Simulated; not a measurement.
**FH4InOSSi: a spread of methods and bases**

Aim: run FH4InOSSi under a spread of inputs, and see what each costs and gives.

Method: the settings change from run to run; program: unnamed code, Gaussian basis.

## (1) The relaxed structure

An earlier PBE0-D4 in a triple-zeta def2 set relaxation fixed the geometry. In takes a core potential in def2 sets; no spin-orbit term is included.

SMILES `[F][In]([SH])[O][SiH3]`, 9 atoms, charge 0, spin multiplicity 1.

Atoms are counted from 1 here; the program's logs count them from 0.

Bond lengths: F1–In2 1.944 Å, In2–S3 2.341 Å, In2–O4 1.954 Å, S3–H6 1.345 Å, O4–Si5 1.637 Å, Si5–H7 1.489 Å, Si5–H8 1.489 Å, Si5–H9 1.486 Å. Angles: F1–In2–S3 120.4°, F1–In2–O4 112.8°, S3–In2–O4 126.7°, In2–S3–H6 91.6°, In2–O4–Si5 136.1°, O4–Si5–H7 111.3°, O4–Si5–H8 111.3°, O4–Si5–H9 108.1°, H7–Si5–H8 108.2°, H7–Si5–H9 108.9°, H8–Si5–H9 108.9°.

## (2) wB97M-V/def2-TZVPP

in.yaml

```yaml
crystal:
  periodic: [false, false, false]
  atoms:
    - {symbol: F, position_ang: [-1.082399, 2.054087, -0.451238]}
    - {symbol: In, position_ang: [-0.279209, 0.913053, 0.901758]}
    - {symbol: S, position_ang: [-0.201246, 1.600724, 3.137867]}
    - {symbol: O, position_ang: [0.401885, -0.766254, 0.171155]}
    - {symbol: Si, position_ang: [0.473267, -1.466671, -1.306645]}
    - {symbol: H, position_ang: [-0.818794, 2.759059, 2.843215]}
    - {symbol: H, position_ang: [1.280328, -0.648653, -2.253846]}
    - {symbol: H, position_ang: [-0.886274, -1.645615, -1.887397]}
    - {symbol: H, position_ang: [1.112431, -2.799750, -1.154860]}
basis:
  gaussian: {orbitals: def2-TZVPP}
hamiltonian: {xc: {name: wB97M-V}}
```

Started as:

```console
$ dft run in.yaml --threads 4 --pin off --events-out ev --progress --plain --max-ram 10444MiB
```

What it wrote:

```text
Functional definition: wB97M-V
  name "wB97M-V"
  cite "Mardirossian & Head-Gordon, J. Chem. Phys. 144, 214110 (2016) doi:10.1063/1.4952647"
  cite "Becke, J. Chem. Phys. 107, 8554 (1997) doi:10.1063/1.475007"
  cite "Vydrov & Van Voorhis, J. Chem. Phys. 133, 244103 (2010) doi:10.1063/1.3521275"
  # Of w^i u^j: cxij and so on, Table III.
  parameter omega = 0.3/bohr
  parameter cx = 0.15
  parameter cx01 = 1.007
  parameter cx10 = 0.259
  parameter css00 = 0.443
  parameter css04 = -1.437
  parameter css10 = -4.535
  parameter css20 = -3.390
  parameter css43 = 4.278
  parameter cos00 = 1.000
  parameter cos10 = 1.358
  parameter cos20 = 2.924
  parameter cos21 = -8.812
  parameter cos60 = -1.390
  parameter cos61 = 9.142
  parameter b = 6.0
  parameter c = 0.01
  gx(w, u) = 1 - cx + cx01*u + cx10*w
  gss(w, u) = css00 + css04*u^4 + css10*w + css20*w^2 + css43*w^4*u^3
  gos(w, u) = cos00 + cos10*w + (cos20 + cos21*u)*w^2 + (cos60 + cos61*u)*w^6
  exchange = spin_sum(e_x_unif_sr(omega)*gx(b97_w, b97_u_x)) + cx*exact_x_sr(omega) + exact_x_lr(omega)
  correlation = spin_sum(e_c_pw_mod_same_spin*gss(b97_w, b97_u_same))
      + integral(e_c_pw_mod_opposite_spin*gos(b97_w_opposite, b97_u_opposite)) + vv10(b, c)
1549 factors; their error is unknown
319 factors; integrals over basis functions are off by at most 1.4e-5 eV
mean field evaluation 1: about -28710.6401 eV, gradient 6.6e1 eV
mean field evaluation 2: about -28704.2896 eV, gradient 9.4e1 eV
mean field evaluation 4: about -28717.9805 eV, gradient 3.4e0 eV
mean field evaluation 8: about -28718.0460 eV, gradient 2.0e-1 eV
mean field evaluation 16: about -28718.0461 eV, gradient 2.1e-5 eV
mean field -28718.04605781 eV, -1055.3687268337 hartree, gradient 2.1e-5 eV, S^2 0.000000; 0 other end points of the search recorded, 0 dependent functions left out
reference -28718.04613532 eV, -1055.3687296823 hartree; 36, 36 occupied and 216, 216 virtual orbitals, 1549 factors
Total energy: -28718.04613532 eV, -1055.3687296823 hartree
```

Wall time 17 s (4 threads of Arm Neoverse N1, shared host); peak memory 0.75 GiB.

## (3) RPBE/def2-TZVP

Options: atoms shaken by 0.03 Å, D4 dispersion.

in.yaml

```yaml
crystal:
  periodic: [false, false, false]
  atoms:
    - {symbol: F, position_ang: [-1.049147, 2.086578, -0.474000]}
    - {symbol: In, position_ang: [-0.273390, 0.931787, 0.908925]}
    - {symbol: S, position_ang: [-0.211070, 1.621915, 3.100541]}
    - {symbol: O, position_ang: [0.416742, -0.761969, 0.216704]}
    - {symbol: Si, position_ang: [0.432390, -1.511227, -1.334169]}
    - {symbol: H, position_ang: [-0.895793, 2.766500, 2.803842]}
    - {symbol: H, position_ang: [1.261381, -0.639757, -2.275600]}
    - {symbol: H, position_ang: [-0.930792, -1.649099, -1.877105]}
    - {symbol: H, position_ang: [1.103660, -2.781284, -1.147715]}
basis:
  gaussian: {orbitals: def2-TZVP}
hamiltonian: {xc: {name: RPBE}, dispersion: d4}
```

Launched as before.

What it wrote:

```text
Functional definition: RPBE
  name "RPBE"
  cite "Hammer, Hansen & Nørskov, Phys. Rev. B 59, 7413 (1999) doi:10.1103/PhysRevB.59.7413"
  cite "Perdew, Burke & Ernzerhof, Phys. Rev. Lett. 77, 3865 (1996) doi:10.1103/PhysRevLett.77.3865"
  parameter kappa = 0.804
  parameter beta = 0.06672455060314922
  exchange = rpbe_x(kappa = kappa, mu = beta*pi^2/3)
  correlation = pbe_c(beta = beta)
1384 factors; their error is unknown
mean field evaluation 1: about -28709.3407 eV, gradient 8.3e1 eV
mean field evaluation 2: about -28578.7770 eV, gradient 2.2e2 eV
mean field evaluation 4: about -28719.5410 eV, gradient 3.1e1 eV
mean field evaluation 8: about -28721.2222 eV, gradient 3.5e-1 eV
mean field evaluation 16: about -28721.2099 eV, gradient 1.3e-4 eV
mean field -28721.20990237 eV, -1055.4849959768 hartree, gradient 4.5e-5 eV, S^2 0.000000; 0 other end points of the search recorded, 0 dependent functions left out
reference -28721.20996895 eV, -1055.4849984236 hartree; 36, 36 occupied and 174, 174 virtual orbitals, 1384 factors
Total energy: -28721.83924730 eV, -1055.5081239764 hartree
```

Wall time 3.1 s (4 threads of Arm Neoverse N1, shared host).

## (4) PBEsol/def2-mTZVPP

Set apart from the defaults: charge +1, multiplicity 2, relativity set to none.

in.yaml

```yaml
crystal:
  periodic: [false, false, false]
  atoms:
    - {symbol: F, position_ang: [-1.082399, 2.054087, -0.451238]}
    - {symbol: In, position_ang: [-0.279209, 0.913053, 0.901758]}
    - {symbol: S, position_ang: [-0.201246, 1.600724, 3.137867]}
    - {symbol: O, position_ang: [0.401885, -0.766254, 0.171155]}
    - {symbol: Si, position_ang: [0.473267, -1.466671, -1.306645]}
    - {symbol: H, position_ang: [-0.818794, 2.759059, 2.843215]}
    - {symbol: H, position_ang: [1.280328, -0.648653, -2.253846]}
    - {symbol: H, position_ang: [-0.886274, -1.645615, -1.887397]}
    - {symbol: H, position_ang: [1.112431, -2.799750, -1.154860]}
basis:
  gaussian: {orbitals: def2-mTZVPP}
total_charge: 1
magnetization: {spin_polarized: true, initial_magnetization: 1}
hamiltonian: {xc: {name: PBEsol}, pseudopotentials: {relativity: none}}
output: {forces: true}
```

The command is unchanged.

What it wrote:

```text
Functional definition: PBEsol
  name "PBEsol"
  cite "Perdew et al., Phys. Rev. Lett. 100, 136406 (2008) doi:10.1103/PhysRevLett.100.136406"
  cite "Perdew, Burke & Ernzerhof, Phys. Rev. Lett. 77, 3865 (1996) doi:10.1103/PhysRevLett.77.3865"
  parent pbesol
  exchange = pbesol_x
  correlation = pbesol_c
1391 factors; their error is unknown
mean field evaluation 1: about -28620.2880 eV, gradient 8.4e1 eV
mean field evaluation 2: about -28100.9960 eV, gradient 2.5e2 eV
mean field evaluation 4: about -28604.2257 eV, gradient 9.4e1 eV
mean field evaluation 8: about -28644.0530 eV, gradient 9.5e0 eV
mean field evaluation 16: about -28645.2701 eV, gradient 4.3e-2 eV
mean field evaluation 32: about -28637.2410 eV, gradient 3.4e1 eV
mean field evaluation 64: about -28645.0660 eV, gradient 5.2e-1 eV
mean field evaluation 96: about -28645.2255 eV, gradient 1.9e-1 eV
mean field -28645.24677227 eV, -1052.6934024354 hartree, gradient 1.8e-6 eV, S^2 0.753112; 8 other end points of the search recorded, 0 dependent functions left out
the calculation of the forces begins
reference -28645.24683383 eV, -1052.6934046976 hartree; 36, 35 occupied and 122, 123 virtual orbitals, 1391 factors
Total energy: -28645.24683383 eV, -1052.6934046976 hartree
Atom 0 at    -1.082399     2.054087    -0.451238 Å, force     0.035685    -0.059162     0.034027 eV/Å
Atom 1 at    -0.279209     0.913053     0.901758 Å, force    -0.444515     0.753061    -0.400914 eV/Å
Atom 2 at    -0.201246     1.600724     3.137867 Å, force     0.347130    -0.390403     0.858000 eV/Å
Atom 3 at     0.401885    -0.766254     0.171155 Å, force     0.238165    -0.363978     0.191745 eV/Å
Atom 4 at     0.473267    -1.466671    -1.306645 Å, force     0.517488    -1.319843    -0.043782 eV/Å
Atom 5 at    -0.818794     2.759059     2.843215 Å, force    -0.301926     0.573270    -0.131604 eV/Å
Atom 6 at     1.280328    -0.648653    -2.253846 Å, force     0.091945     0.544926    -0.342967 eV/Å
Atom 7 at    -0.886274    -1.645615    -1.887397 Å, force    -0.524786     0.271703    -0.235222 eV/Å
Atom 8 at     1.112431    -2.799750    -1.154860 Å, force     0.040814    -0.009574     0.070717 eV/Å
Dipole moment:     0.204285    -0.291054     0.297331 e Å
```

Wall time 26 s (4 threads of Arm Neoverse N1, shared host).

Largest force 1.418 eV/Å, ⟨S²⟩ 0.753.

## (5) rPW86-PBE/def2-mTZVPP

Options: a point charge of 0.50 e beside it.

in.yaml: that of step 4 with these lines changed.

```diff
@@ -13,6 +13,4 @@
 basis:
-  gaussian: {orbitals: def2-mTZVPP}
-total_charge: 1
-magnetization: {spin_polarized: true, initial_magnetization: 1}
-hamiltonian: {xc: {name: PBEsol}, pseudopotentials: {relativity: none}}
+  gaussian: {orbitals: def2-mTZVPP, point_charges: [{charge: 0.50, position_ang: [6.142, 0.915, 0.441]}]}
+hamiltonian: {xc: {name: rPW86-PBE}}
 output: {forces: true}
```

The command is unchanged.

What it wrote:

```text
Functional definition: rPW86-PBE
  name "rPW86-PBE"
  cite "Murray, Lee & Langreth, J. Chem. Theory Comput. 5, 2754 (2009) doi:10.1021/ct900365q"
  cite "Perdew, Burke & Ernzerhof, Phys. Rev. Lett. 77, 3865 (1996) doi:10.1103/PhysRevLett.77.3865"
  parent pbe
  exchange = rpw86_x
  correlation = pbe_c
1391 factors; their error is unknown
mean field evaluation 1: about -28739.4208 eV, gradient 9.0e1 eV
mean field evaluation 2: about -28589.3394 eV, gradient 2.4e2 eV
mean field evaluation 4: about -28749.6651 eV, gradient 4.0e1 eV
mean field evaluation 8: about -28752.8599 eV, gradient 3.9e-1 eV
mean field evaluation 16: about -28752.8368 eV, gradient 1.3e-3 eV
mean field -28752.83677080 eV, -1056.6472619542 hartree, gradient 2.4e-5 eV, S^2 0.000000; 0 other end points of the search recorded, 0 dependent functions left out
the calculation of the forces begins
reference -28752.83692510 eV, -1056.6472676244 hartree; 36, 36 occupied and 122, 122 virtual orbitals, 1391 factors
Total energy: -28752.83692510 eV, -1056.6472676244 hartree
Atom 0 at    -1.082399     2.054087    -0.451238 Å, force    -0.449585     0.703372    -0.803841 eV/Å
Atom 1 at    -0.279209     0.913053     0.901758 Å, force    -0.091134     0.066247     0.495534 eV/Å
Atom 2 at    -0.201246     1.600724     3.137867 Å, force     0.213276    -0.092197     0.753735 eV/Å
Atom 3 at     0.401885    -0.766254     0.171155 Å, force     0.487986    -0.571155     0.520867 eV/Å
Atom 4 at     0.473267    -1.466671    -1.306645 Å, force    -0.136081    -0.377916    -0.857114 eV/Å
Atom 5 at    -0.818794     2.759059     2.843215 Å, force    -0.155498     0.304686    -0.054192 eV/Å
Atom 6 at     1.280328    -0.648653    -2.253846 Å, force     0.082541     0.040651    -0.049201 eV/Å
Atom 7 at    -0.886274    -1.645615    -1.887397 Å, force    -0.021188    -0.014473    -0.031328 eV/Å
Atom 8 at     1.112431    -2.799750    -1.154860 Å, force     0.062856    -0.051870     0.031059 eV/Å
Dipole moment:    -0.066983     0.071052     0.385963 e Å
```

Run time: 7 s. Hardware: 4 threads of Arm Neoverse N1, shared host.

Largest force 1.159 eV/Å, dipole 1.91 D.

## (6) BHLYP/def2-mTZVP

Set apart from the defaults: charge -1, multiplicity 2, high accuracy.

in.yaml: that of step 5 with these lines changed.

```diff
@@ -13,4 +13,6 @@
 basis:
-  gaussian: {orbitals: def2-mTZVPP, point_charges: [{charge: 0.50, position_ang: [6.142, 0.915, 0.441]}]}
-hamiltonian: {xc: {name: rPW86-PBE}}
-output: {forces: true}
+  gaussian: {orbitals: def2-mTZVP}
+total_charge: -1
+magnetization: {spin_polarized: true, initial_magnetization: 1}
+hamiltonian: {xc: {name: BHLYP}}
+accuracy: high
```

Same command.

What it wrote:

```text
Functional definition: BHLYP
  name "BHLYP"
  cite "Becke, J. Chem. Phys. 98, 1372 (1993) doi:10.1063/1.464304"
  cite "Becke, Phys. Rev. A 38, 3098 (1988) doi:10.1103/PhysRevA.38.3098"
  cite "Lee, Yang & Parr, Phys. Rev. B 37, 785 (1988) doi:10.1103/PhysRevB.37.785"
  parameter a = 0.5
  exchange = (1 - a)*b88_x + a*exact_x
  correlation = lyp_c
2724 factors; integrals over basis functions are off by at most 2.3e-8 eV
mean field evaluation 1: about -28714.3558 eV, gradient 2.8e1 eV
mean field evaluation 2: about -28711.4685 eV, gradient 4.2e1 eV
mean field evaluation 4: about -28717.2895 eV, gradient 2.0e0 eV
mean field evaluation 8: about -28717.3873 eV, gradient 1.5e-1 eV
mean field evaluation 16: about -28717.3877 eV, gradient 6.9e-4 eV
mean field evaluation 32: about -28717.3877 eV, gradient 1.9e-7 eV
mean field -28717.38769062 eV, -1055.3445322859 hartree, gradient 6.8e-8 eV, S^2 0.753571; 2 other end points of the search recorded, 0 dependent functions left out
reference -28717.38772357 eV, -1055.3445334968 hartree; 37, 36 occupied and 98, 99 virtual orbitals, 2724 factors
Total energy: -28717.38772357 eV, -1055.3445334968 hartree
```

Run time: 23 s. Hardware: 4 threads of Arm Neoverse N1, shared host; peak memory 1 GiB.

⟨S²⟩ 0.754.

## (7) RPBE/x2c-TZVPPall

in.yaml: that of step 6 with these lines changed.

```diff
@@ -13,6 +13,4 @@
 basis:
-  gaussian: {orbitals: def2-mTZVP}
-total_charge: -1
-magnetization: {spin_polarized: true, initial_magnetization: 1}
-hamiltonian: {xc: {name: BHLYP}}
-accuracy: high
+  gaussian: {orbitals: x2c-TZVPPall}
+hamiltonian: {xc: {name: RPBE}}
+output: {forces: true}
```

Same command.

What it wrote:

```text
Functional definition: RPBE
  name "RPBE"
  cite "Hammer, Hansen & Nørskov, Phys. Rev. B 59, 7413 (1999) doi:10.1103/PhysRevB.59.7413"
  cite "Perdew, Burke & Ernzerhof, Phys. Rev. Lett. 77, 3865 (1996) doi:10.1103/PhysRevLett.77.3865"
  parameter kappa = 0.804
  parameter beta = 0.06672455060314922
  exchange = rpbe_x(kappa = kappa, mu = beta*pi^2/3)
  correlation = pbe_c(beta = beta)
1690 factors; their error is unknown
mean field evaluation 1: about -183614.0385 eV, gradient 8.2e1 eV
mean field evaluation 2: about -183495.1619 eV, gradient 2.2e2 eV
mean field evaluation 4: about -183623.8378 eV, gradient 3.1e1 eV
mean field evaluation 8: about -183625.6013 eV, gradient 3.2e-1 eV
mean field evaluation 16: about -183625.5723 eV, gradient 9.8e-4 eV
mean field -183625.57232382 eV, -6748.1153170169 hartree, gradient 4.4e-5 eV, S^2 0.000000; 0 other end points of the search recorded, 0 dependent functions left out
the calculation of the forces begins
reference -183625.57237260 eV, -6748.1153188099 hartree; 50, 50 occupied and 212, 212 virtual orbitals, 1690 factors
Total energy: -183625.57237260 eV, -6748.1153188099 hartree
Relativity: scalar
Atom 0 at    -1.082399     2.054087    -0.451238 Å, force    -0.360482     0.513477    -0.604590 eV/Å
Atom 1 at    -0.279209     0.913053     0.901758 Å, force     0.028206     0.078438     0.356772 eV/Å
Atom 2 at    -0.201246     1.600724     3.137867 Å, force     0.150563    -0.073576     0.624887 eV/Å
Atom 3 at     0.401885    -0.766254     0.171155 Å, force     0.278472    -0.417723     0.422757 eV/Å
Atom 4 at     0.473267    -1.466671    -1.306645 Å, force     0.000675    -0.188173    -0.499287 eV/Å
Atom 5 at    -0.818794     2.759059     2.843215 Å, force    -0.123223     0.230165    -0.061818 eV/Å
Atom 6 at     1.280328    -0.648653    -2.253846 Å, force     0.113477     0.089058    -0.154122 eV/Å
Atom 7 at    -0.886274    -1.645615    -1.887397 Å, force    -0.177211    -0.045672    -0.105307 eV/Å
Atom 8 at     1.112431    -2.799750    -1.154860 Å, force     0.089524    -0.185994     0.020708 eV/Å
Dipole moment:     0.024931     0.099801     0.401240 e Å
```

Run time: 6.5 s. Hardware: 4 threads of Arm Neoverse N1, shared host.

Largest force 0.871 eV/Å, dipole 1.99 D.

## (8) revPBE0/def2-mTZVPP

Set apart from the defaults: atoms shaken by 0.08 Å, D3(BJ) with three-body dispersion.

in.yaml

```yaml
crystal:
  periodic: [false, false, false]
  atoms:
    - {symbol: F, position_ang: [-1.089982, 1.935243, -0.528626]}
    - {symbol: In, position_ang: [-0.176922, 1.094613, 0.974135]}
    - {symbol: S, position_ang: [-0.152569, 1.651630, 3.140750]}
    - {symbol: O, position_ang: [0.256983, -0.732323, 0.002850]}
    - {symbol: Si, position_ang: [0.531132, -1.517115, -1.292726]}
    - {symbol: H, position_ang: [-0.799506, 2.793427, 2.785799]}
    - {symbol: H, position_ang: [1.247158, -0.444920, -2.387379]}
    - {symbol: H, position_ang: [-0.870559, -1.558056, -2.004259]}
    - {symbol: H, position_ang: [1.140722, -2.805194, -1.075354]}
basis:
  gaussian: {orbitals: def2-mTZVPP}
hamiltonian: {xc: {name: revPBE0}, dispersion: d3bjatm}
output: {forces: true}
```

Same command.

What it wrote:

```text
Functional definition: revPBE0
  name "revPBE0"
  cite "Zhang & Yang, Phys. Rev. Lett. 80, 890 (1998) doi:10.1103/PhysRevLett.80.890"
  cite "Adamo & Barone, J. Chem. Phys. 110, 6158 (1999) doi:10.1063/1.478522"
  cite "Perdew, Burke & Ernzerhof, Phys. Rev. Lett. 77, 3865 (1996) doi:10.1103/PhysRevLett.77.3865"
  parameter a = 0.25
  parameter kappa = 1.245
  parameter beta = 0.06672455060314922
  exchange = (1 - a)*pbe_x(kappa = kappa, mu = beta*pi^2/3) + a*exact_x
  correlation = pbe_c(beta = beta)
1542 factors; integrals over basis functions are off by at most 1.2e-3 eV
mean field evaluation 1: about -28705.7969 eV, gradient 7.5e1 eV
mean field evaluation 2: about -28635.3165 eV, gradient 1.9e2 eV
mean field evaluation 4: about -28714.6035 eV, gradient 2.2e1 eV
mean field evaluation 8: about -28715.3607 eV, gradient 1.4e0 eV
mean field evaluation 16: about -28715.3647 eV, gradient 3.2e-4 eV
mean field -28715.36469921 eV, -1055.2701887227 hartree, gradient 1.7e-5 eV, S^2 0.000000; 0 other end points of the search recorded, 0 dependent functions left out
the calculation of the forces begins
reference -28715.36475848 eV, -1055.2701909010 hartree; 36, 36 occupied and 122, 122 virtual orbitals, 1542 factors
Total energy: -28715.75565830 eV, -1055.2845562042 hartree
Atom 0 at    -1.089982     1.935243    -0.528626 Å, force    -0.019692     0.405599     0.099577 eV/Å
Atom 1 at    -0.176922     1.094613     0.974135 Å, force     0.145977    -2.727251    -3.266768 eV/Å
Atom 2 at    -0.152569     1.651630     3.140750 Å, force    -0.022715     0.743169     1.544034 eV/Å
Atom 3 at     0.256983    -0.732323     0.002850 Å, force    -0.374257     3.106302     4.940447 eV/Å
Atom 4 at     0.531132    -1.517115    -1.292726 Å, force    -1.080280     1.693896    -5.258674 eV/Å
Atom 5 at    -0.799506     2.793427     2.785799 Å, force     0.088296    -0.084785     0.308579 eV/Å
Atom 6 at     1.247158    -0.444920    -2.387379 Å, force    -0.270957    -1.732723     1.314501 eV/Å
Atom 7 at    -0.870559    -1.558056    -2.004259 Å, force     1.011804    -0.693149     0.340922 eV/Å
Atom 8 at     1.140722    -2.805194    -1.075354 Å, force     0.521822    -0.711058    -0.022617 eV/Å
Dipole moment:     0.174506     0.419000     0.954908 e Å
```

Run time: 5.5 s. Hardware: 4 threads of Arm Neoverse N1, shared host.

Largest force 5.848 eV/Å, dipole 5.08 D.

(Continued in part 2 of 2.)
